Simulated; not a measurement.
**IrRu: convergence with n extra bands**

IrRu:

```
Ir Ru
1.0
     2.72491    0.00000    0.00000
    -1.36246    2.35984    0.00000
     0.00000    0.00000    4.33070
Ir Ru
1 1
Cartesian
  0.0000 0.0000 2.1653
  1.3625 0.7866 0.0000
```

The cell comes from a database or a generator and needn't be the stable form of this composition.

| Item | Value |
| --- | --- |
| Program | unnamed code |
| Task | convergence study |
| Functional | PBEsol |
| Potentials or basis | SPMS NC |
| Cutoff | 653 eV (not typed: the program's choice for these potentials) |
| k mesh | 9 × 9 × 5 |
| Occupations | gaussian, width 0.05 eV |
| Spin | no spin polarisation |

These are the settings of the first run; the series varies n extra bands, with any setting tied to it.

Hardware: 2 threads of Arm Neoverse V2, on a shared host.

| n extra bands | energy less the tightest run, at zero smearing (meV/atom) | SCF cycles | CPU time (s) | peak memory (GiB) |
| --- | --- | --- | --- | --- |
| 1 | 0.00 | 9 | 3.5 | 0.28 |
| 2 | 0.00 | 9 | 3 | 0.27 |
| 4 | 0.00 | 9 | 3.2 | 0.28 |
| 8 | 0.00 | 9 | 3.8 | 0.28 |
| 16 | 0.00 | 9 | 4.8 | 0.29 |
| 32 | 0.00 | 9 | 6.6 | 0.3 |

Against the tightest run, the energy stays within 1 meV/atom from 1 on. The tightest run that finished is the yardstick and may itself not be fully converged.

Spin-orbit coupling is left out, which matters for the levels of Ir.
